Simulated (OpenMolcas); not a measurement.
# Ag⁵⁺ among point charges: CASSCF and CASPT2 levels and susceptibility

Aim: the splitting of the states of Ag⁵⁺ in the field of 5 point charges, its lowest levels with spin-orbit coupling and its magnetic susceptibility.

The numbers are computed with OpenMolcas 26.06 (state-averaged CASSCF and CASPT2, spin-orbit coupling by RASSI with atomic mean-field integrals), except any that are marked as measured or tabulated.

## Step 1: Starting point

```
Species                           : Ag⁵⁺ (silver, Z = 47, 42 electrons)
Basis                             : ANO-RCC-VDZP [6s5p3d1f], 43 functions
Scalar Hamiltonian                : DKH2, point nucleus
Inactive shells                   : 1s 2s 2p 3s 3p 3d 4s 4p
Active space                      : 6 electrons in 5 orbitals (4d)
Some configurations of this space : 4d⁶
Orbitals                          : optimised for each spin and parity, averaged over all roots
```

The outer shells:

4d6
```
4d [↑↓][↑ ][↑ ][↑ ][↑ ]
```

The ion sits among 5 point charges of -2 e arranged as a square pyramid (C4v), 2.4 Å from the ion, with the axial distance 2.304 Å.

Each step is its own input file, run in one work folder so that later steps find the files of earlier ones. Labels, J, g values, rates, χT and fits are worked out afterwards by a script from the matrices that RASSI stores.

## Step 2: Basis and integrals

The input, a.inp:

```
&GATEWAY
Coord
1

Ag 0.0 0.0 0.0
Basis=ANO-RCC-VDZP
Group=NoSym
NoMove
AngMom=0.0 0.0 0.0
AMFI
XField
5 Angstrom 0
2.400000 0.000000 0.000000 -2.000000
0.000000 2.400000 0.000000 -2.000000
-2.400000 0.000000 0.000000 -2.000000
0.000000 -2.400000 0.000000 -2.000000
0.000000 0.000000 2.304000 -2.000000
&SEWARD
```

Launch:

```bash
> OMP_NUM_THREADS=1 MOLCAS_MEM=1689 MOLCAS_PROJECT=a pymolcas a.inp > a.log
```

Output:

```text
Basis set label: AG.ANO-RCC...6S5P3D1F.

      Electronic valence basis set:
      ------------------
      Associated Effective Charge  47.000000 au
      Associated Actual Charge     47.000000 au
      Nuclear Model: Point charge

      Shell  nPrim  nBasis  Cartesian Spherical Contaminant
         s      21       6        X
         p      18       5        X
         d      13       3                 X
         f       6       1                 X
                  Relativistic Douglas-Kroll-Hess integrals:
                    - DKH order of Hamiltonian: 2
                    - DKH order of Properties : 0
                  Atomic mean-field integrals
```

## Step 3: Reference wave functions, quintets, 5 roots

The input, a.inp:

```
&RASSCF
FileOrb=start.orb
Symmetry=1
Spin=5
nActEl=6 0 0
Inactive=18
Ras2=5
CIRoot=5 5 1
SDav=5
CIMx=300
Iter=120 100
PrWF=0.3
OrbListing=Nothing
MaxOrb=0
>>> COPY $Project.JobIph JOB001
```

start.orb holds the contracted functions of the basis, ordered by shell, or the orbitals of the step before.

Output, cut to the lines that bear on the results:

```text
[...]
      Number of active orbitals                  5
[...]
      Spin quantum number                      2.0
[...]
      Active orbitals                            5
[...]
      Number of CSFs                             5
      Number of root(s) required                 5
[...]
      Convergence after  7 iterations
[...]
      Natural orbitals and occupation numbers for root  1
      sym 1:   1.000000   2.000000   1.000000   1.000000   1.000000
      Natural orbitals and occupation numbers for root  2
      sym 1:   1.000000   1.000000   1.000000   2.000000   1.000000
      Natural orbitals and occupation numbers for root  3
      sym 1:   1.000000   1.000000   2.000000   1.000000   1.000000
::    RASSCF root number  1 Total energy:  -5316.59651751
::    RASSCF root number  2 Total energy:  -5316.59651751
::    RASSCF root number  3 Total energy:  -5316.59520187
::    RASSCF root number  4 Total energy:  -5316.58396795
::    RASSCF root number  5 Total energy:  -5316.57494007
```

## Step 4: Reference wave functions, triplets, 45 roots

The input, a.inp:

```
&RASSCF
FileOrb=start.orb
Symmetry=1
Spin=3
nActEl=6 0 0
Inactive=18
Ras2=5
CIRoot=45 45 1
SDav=45
CIMx=300
Iter=120 100
PrWF=0.3
OrbListing=Nothing
MaxOrb=0
>>> COPY $Project.JobIph JOB002
```

Output, cut to the lines that bear on the results:

```text
[...]
      Number of active orbitals                  5
[...]
      Spin quantum number                      1.0
[...]
      Active orbitals                            5
[...]
      Number of CSFs                            45
      Number of root(s) required                45
[...]
      Convergence after  7 iterations
[...]
      Natural orbitals and occupation numbers for root  1
      sym 1:   1.010464   1.303822   1.461022   1.671276   0.553416
      Natural orbitals and occupation numbers for root  2
      sym 1:   1.010464   1.671276   1.461022   1.303822   0.553416
      Natural orbitals and occupation numbers for root  3
      sym 1:   1.669232   1.105429   1.557707   1.105429   0.562203
::    RASSCF root number  1 Total energy:  -5316.49443793
::    RASSCF root number  2 Total energy:  -5316.49443793
::    RASSCF root number  3 Total energy:  -5316.49048769
[...]
::    RASSCF root number 27 Total energy:  -5316.45553389
::    RASSCF root number 28 Total energy:  -5316.45553389
::    RASSCF root number 29 Total energy:  -5316.45503983
::    RASSCF root number 30 Total energy:  -5316.45428092
```

## Step 5: Reference wave functions, singlets, 50 roots

The input, a.inp:

```
&RASSCF
FileOrb=start.orb
Symmetry=1
Spin=1
nActEl=6 0 0
Inactive=18
Ras2=5
CIRoot=50 50 1
SDav=50
CIMx=300
Iter=120 100
PrWF=0.3
OrbListing=Nothing
MaxOrb=0
>>> COPY $Project.JobIph JOB003
```

Output, cut to the lines that bear on the results:

```text
[...]
      Number of active orbitals                  5
[...]
      Spin quantum number                      0.0
[...]
      Active orbitals                            5
[...]
      Number of CSFs                            50
      Number of root(s) required                50
[...]
      Convergence after  7 iterations
[...]
      Natural orbitals and occupation numbers for root  1
      sym 1:   0.283182   1.803881   0.359285   1.803881   1.749770
      Natural orbitals and occupation numbers for root  2
      sym 1:   0.485871   1.004206   1.230960   1.756955   1.522009
      Natural orbitals and occupation numbers for root  3
      sym 1:   0.485871   1.756955   1.004206   1.230960   1.522009
::    RASSCF root number  1 Total energy:  -5316.44442415
::    RASSCF root number  2 Total energy:  -5316.44328958
::    RASSCF root number  3 Total energy:  -5316.44328958
[...]
::    RASSCF root number 27 Total energy:  -5316.38748252
::    RASSCF root number 28 Total energy:  -5316.37542400
::    RASSCF root number 29 Total energy:  -5316.36966203
::    RASSCF root number 30 Total energy:  -5316.36966203
```

## Step 6: RASSI: spin-orbit coupling between the states

The input, a.inp:

```
&RASSI
NrOfJobIphs=3 5 45 50
1 2 3 4 5
1 2 3 4 5 6 7 8 9 10 11 12 13 14 15 16 17 18 19 20 21 22 23 24 25 26 27
28 29 30 31 32 33 34 35 36 37 38 39 40 41 42 43 44 45
1 2 3 4 5 6 7 8 9 10 11 12 13 14 15 16 17 18 19 20 21 22 23 24 25 26 27
28 29 30 31 32 33 34 35 36 37 38 39 40 41 42 43 44 45 46 47 48 49 50
IphNames
JOB001
JOB002
JOB003
EJob
SpinOrbit
DIPRint=1.0
SOCoupling=1000.0
Subsets=2
Property=9
'ANGMOM' 1 'ANGMOM' 2 'ANGMOM' 3 'MLTPL  1' 1 'MLTPL  1' 2 'MLTPL  1' 3
'AMFI' 1 'AMFI' 2 'AMFI' 3
SOProperty=3
'ANGMOM' 1 'ANGMOM' 2 'ANGMOM' 3
```

Output:

```text
SPIN-FREE ENERGIES:
  (Shifted by EMIN (a.u.) =      -5316.5965175127)

 SF State       Relative EMIN(au)   Rel lowest level(eV)    D:o, cm**(-1)      L_eff

     1             0.0000000000        0.0000000000              0.0000         2.0
     2             0.0000000000        0.0000000000              0.0000         2.0
     3             0.0013156476        0.0358005955            288.7513         2.0
     4             0.0125495668        0.3414911093           2754.3115         2.0
     5             0.0215774430        0.5871521363           4735.7014         2.0
     6             0.1020795788        2.7777268459          22403.8779         4.8
     7             0.1020795788        2.7777268459          22403.8779         4.8
     8             0.1060298237        2.8852184859          23270.8565         4.8
     9             0.1062416006        2.8909812304          23317.3361         4.8
    10             0.1071724994        2.9163122754          23521.6448         4.9
    11             0.1071724994        2.9163122754          23521.6448         4.9
    12             0.1082778848        2.9463913443          23764.2488         4.6
    13             0.1092098531        2.9717514940          23968.7922         4.9
    14             0.1097591245        2.9866979311          24089.3434         4.7
    15             0.1097591245        2.9866979311          24089.3434         4.7
    16             0.1110833370        3.0227315896          24379.9744         4.9
    17             0.1194151280        3.2494511723          26208.5912         2.6
    18             0.1194151280        3.2494511723          26208.5912         2.6
    19             0.1216931931        3.3114404814          26708.5687         3.4
    20             0.1240625551        3.3759141053          27228.5835         1.8
    21             0.1250926626        3.4039447575          27454.6660         3.1
    22             0.1253499915        3.4109470341          27511.1432         3.2
    23             0.1253499915        3.4109470341          27511.1432         3.2
    24             0.1278360256        3.4785954688          28056.7646         2.8
    25             0.1278360256        3.4785954688          28056.7646         2.8
    26             0.1283672527        3.4930508937          28173.3555         3.5
    27             0.1348618480        3.6697778347          29598.7544         4.0
    28             0.1350016399        3.6735817664          29629.4351         3.8
    29             0.1351319357        3.6771272953          29658.0318         3.9
    30             0.1351319357        3.6771272953          29658.0318         3.9
    31             0.1403966180        3.8203866004          30813.4960         4.0
    32             0.1409836268        3.8363599220          30942.3295         3.9
    33             0.1409836268        3.8363599220          30942.3295         3.9
    34             0.1414776812        3.8498038296          31050.7619         4.0
    35             0.1422365965        3.8704549656          31217.3246         3.9
    51             0.1520933592        4.1386711418          33380.6339         5.5
    52             0.1532279330        4.1695444693          33629.6441         5.8
    53             0.1532279330        4.1695444693          33629.6441         5.8
    54             0.1550838134        4.2200455472          34036.9628         5.9
    55             0.1552938670        4.2257613975          34083.0642         5.9
Eigenvalues of complex Hamiltonian:
   -----------------------------------
  (Shifted by EMIN (a.u.) =      -5316.5965175127)

 SO State       Relative EMIN(au)   Rel lowest level(eV)    D:o, cm**(-1)     J-value

     1            -0.0138275289        0.0000000000              0.0000         4.0
     2            -0.0135654432        0.0071317146             57.5212         3.9
     3            -0.0135654432        0.0071317146             57.5212         3.9
     4            -0.0128140408        0.0275784151            222.4349         3.5
     5            -0.0124577162        0.0372745014            300.6391         3.4
     6            -0.0105346974        0.0896025078            722.6930         2.6
     7            -0.0105346974        0.0896025078            722.6930         2.6
     8            -0.0008329011        0.3536018351           2851.9911         2.8
     9            -0.0000718530        0.3743110096           3019.0219         2.7
    10            -0.0000718530        0.3743110096           3019.0219         2.7
    11             0.0010851687        0.4057951724           3272.9588         1.6
    12             0.0014118549        0.4146847565           3344.6581         1.7
    13             0.0022151984        0.4365448488           3520.9717         2.0
    14             0.0026210794        0.4475894332           3610.0522         1.8
    15             0.0077604946        0.5874400448           4738.0235         1.5
    16             0.0077604946        0.5874400449           4738.0235         1.5
    17             0.0085350448        0.6085166281           4908.0176         1.4
    18             0.0095199485        0.6353172252           5124.1790         1.4
    19             0.0095199485        0.6353172251           5124.1790         1.4
    20             0.0121038281        0.7056281710           5691.2750         1.7
    21             0.0201774436        0.9253224396           7463.2288         1.9
    22             0.0221592173        0.9792492483           7898.1778         1.7
    23             0.0221592173        0.9792492483           7898.1778         1.7
    24             0.0254884981        1.0698435956           8628.8705         1.2
    25             0.0255599419        1.0717876792           8644.5506         1.3
    26             0.0897822342        2.8193652825          22739.7146         3.5
    27             0.0899614718        2.8242425863          22779.0527         3.6
    28             0.0902502585        2.8321008715          22842.4340         3.8
    29             0.0902502585        2.8321008716          22842.4340         3.8
    30             0.0931758121        2.9117092409          23484.5188         2.0
    31             0.0950707360        2.9632727479          23900.4065         2.8
    32             0.0958586965        2.9847142450          24073.3439         3.0
    33             0.0962738421        2.9960109311          24164.4578         3.3
    34             0.0962738421        2.9960109311          24164.4578         3.3
    35             0.0967041421        3.0077199913          24258.8977         4.0
    36             0.0968607449        3.0119813713          24293.2681         4.1
    37             0.0971320364        3.0193635869          24352.8097         4.2
    38             0.0971320364        3.0193635870          24352.8097         4.2
    39             0.0999869489        3.0970497137          24979.3905         4.9
    40             0.0999940566        3.0972431262          24980.9505         5.2
    41             0.0999940566        3.0972431261          24980.9505         5.2
Weights of the five most important spin-orbit-free states for each spin-orbit state.

 SO State  Total energy (au)           Spin-free states, spin, and weights
 -------------------------------------------------------------------------------------------------------
    1        -0.013828       3 2.0  0.4934    2 2.0  0.2338    1 2.0  0.2338   26 1.0  0.0105    4 2.0  0.0075
    2        -0.013565       2 2.0  0.4628    3 2.0  0.4313    1 2.0  0.0557    4 2.0  0.0163   26 1.0  0.0071
    3        -0.013565       1 2.0  0.4628    3 2.0  0.4313    2 2.0  0.0557    4 2.0  0.0163   26 1.0  0.0071
    4        -0.012814       1 2.0  0.3270    2 2.0  0.3270    3 2.0  0.2529    4 2.0  0.0658   21 1.0  0.0092
    5        -0.012458       2 2.0  0.3324    1 2.0  0.3324    3 2.0  0.2703    5 2.0  0.0363   19 1.0  0.0081
    6        -0.010535       2 2.0  0.4457    1 2.0  0.4248    4 2.0  0.0637    5 2.0  0.0385   21 1.0  0.0096
    7        -0.010535       1 2.0  0.4457    2 2.0  0.4248    4 2.0  0.0637    5 2.0  0.0385   21 1.0  0.0096
    8        -0.000833       1 2.0  0.4151    2 2.0  0.4151    4 2.0  0.1487    5 2.0  0.0051   40 1.0  0.0025
    9        -0.000072       2 2.0  0.4460    1 2.0  0.3909    3 2.0  0.1109    4 2.0  0.0275    5 2.0  0.0075
   10        -0.000072       1 2.0  0.4460    2 2.0  0.3909    3 2.0  0.1109    4 2.0  0.0275    5 2.0  0.0075
   11         0.001085       4 2.0  0.6670    5 2.0  0.2935   25 1.0  0.0088   24 1.0  0.0088    3 2.0  0.0066
   12         0.001412       4 2.0  0.5230    5 2.0  0.3198    2 2.0  0.0628    1 2.0  0.0628   25 1.0  0.0071
```

These steps took 25 s in all on 1 thread of Arm Neoverse V1, shared host.

States without spin-orbit coupling:

| state | degeneracy | E (cm-1) | free-ion L (%) |
| --- | --- | --- | --- |
| quintet | 2 | 0 | D (100) |
| quintet | 1 | 289 | D (100) |
| quintet | 1 | 2754 | D (100) |
| quintet | 1 | 4736 | D (100) |
| triplet | 2 | 22404 | H (90) |
| triplet | 1 | 23271 | H (89) |
| triplet | 1 | 23317 | H (85) |
| triplet | 2 | 23522 | H (90) |
| triplet | 1 | 23764 | H (76) |
| triplet | 1 | 23969 | H (94) |
| triplet | 2 | 24089 | H (80) |
| triplet | 1 | 24380 | H (86) |
| triplet | 2 | 26209 | P (55) |
| triplet | 1 | 26709 | F (71) |
| triplet | 1 | 27229 | P (86) |
| triplet | 1 | 27455 | F (83) |
| triplet | 2 | 27511 | F (56) |
| triplet | 2 | 28057 | F (75) |
| triplet | 1 | 28173 | F (74) |
| triplet | 1 | 29599 | G (97) |
| triplet | 1 | 29629 | G (70) |
| triplet | 2 | 29658 | G (79) |
| triplet | 1 | 30813 | G (73) |
| triplet | 2 | 30942 | G (70) |

With spin-orbit coupling:

```tsv
E (cm-1)	Degeneracy	2S+1	g
0.0	1	5	
57.5	2	5	0.00 0.00 3.13
222.4	1	5	
300.6	1	5	
722.7	2	5	0.00 0.00 9.69
2852	1	5	
3019	2	5	0.00 0.00 4.08
3273	1	5	
3345	1	5	
3521	1	5	
3610	1	5	
4738	2	5	0.00 0.00 2.29
4908	1	5	
5124	2	5	0.00 0.00 5.02
5691	1	5	
7463	1	5	
7898	2	5	0.00 0.00 0.74
8629	1	5	
8645	1	5	
22740	1	3	
22779	1	3	
22842	2	3	0.00 0.00 1.06
23485	1	3	
23900	1	3
```

The table of states holds 24 of 76 computed; the rest, higher up, is left out. Principal g values are given for doublets only; a zero marks a field direction without first-order Zeeman splitting.

Powder χT (cm³ K/mol): 0.27 at 2 K, 0.67 at 5 K, 1.34 at 10 K, 2.59 at 20 K, 4.26 at 50 K, 4.86 at 100 K, 5.07 at 150 K, 5.18 at 200 K, 5.25 at 250 K, 5.29 at 300 K.

Orbitals of the lowest block (energies include the constant potential of the surroundings):

| shell | space | energy (hartree) | mean occupation | ⟨r²⟩ (bohr²) |
| --- | --- | --- | --- | --- |
| 1s | inactive | -942.5893 | 2.000 | 0.00127 |
| 2s | inactive | -142.5006 | 2.000 | 0.0213 |
| 2p | inactive | -127.7246 | 6.000 | 0.0169 |
| 3s | inactive | -27.9915 | 2.000 | 0.154 |
| 3p | inactive | -23.0005 | 6.000 | 0.155 |
| 3d | inactive | -15.1021 | 10.000 | 0.141 |
| 4s | inactive | -4.7837 | 2.000 | 0.940 |
| 4p | inactive | -3.1964 | 6.000 | 1.07 |
| 4d | RAS2 |  | 6.000 | 1.59 |

(Part 1 of 2 ends here.)
